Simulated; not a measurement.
# ZrNbB2 (Amm2): equation of state

How stiff is ZrNbB2 in PBEsol, and what volume does it want? The cell is scaled to several volumes.

Everything below comes from runs of the program. Logs are shortened: lines on timing, memory, paths and dates and some standing lists are left out, and cuts for length are marked.

## Step 1: Starting point

It takes space group Amm2 (No. 38, orthorhombic). Conventional cell: a = 3.193 Å, b = 3.427 Å, c = 9.184 Å, α = 90.00°, β = 90.00°, γ = 90.00°. Nb (site symmetry mm2) has 6 B at 2.42 to 2.45 Å as nearest neighbours. Zr (site symmetry mm2) has 7 B at 2.52 to 2.70 Å as nearest neighbours. Around B (site symmetry mm2) lie 2 B at 1.87 Å. Around B (site symmetry mm2) lie 2 B at 1.87 Å.

The cell comes from a database or a generator and needn't be the stable form of this composition.

## Step 2: Equation of state, PBEsol

Potentials or basis: all-electron LAPW, scalar-relativistic.

This step only gathers the single runs of the series.

What came out:

```yaml
Equilibrium_volume: 12.19 Å³/atom
Bulk_modulus_at_fixed_shape_and_positions: 231 GPa
Pressure_derivative_of_the_bulk_modulus: 3.8
```

Energy against volume, from the lowest point:
| volume (Å³/atom) | energy (meV/atom) |
| --- | --- |
| 11.807 | 8.39 |
| 12.059 | 0.27 |
| 12.310 | 0.00 |
| 12.561 | 6.85 |
| 12.812 | 20.15 |
| 13.064 | 39.29 |
| 13.315 | 63.71 |

Caveat: the cell was scaled at fixed shape and fractional positions, which overstates the stiffness of a crystal with free parameters, most of all of layers and chains.

The PBEsol equation of state behind this (4 atoms in its input) took 5.2 min on 2 threads of Arm Neoverse V2. The host was shared with other jobs. The program was a development build.
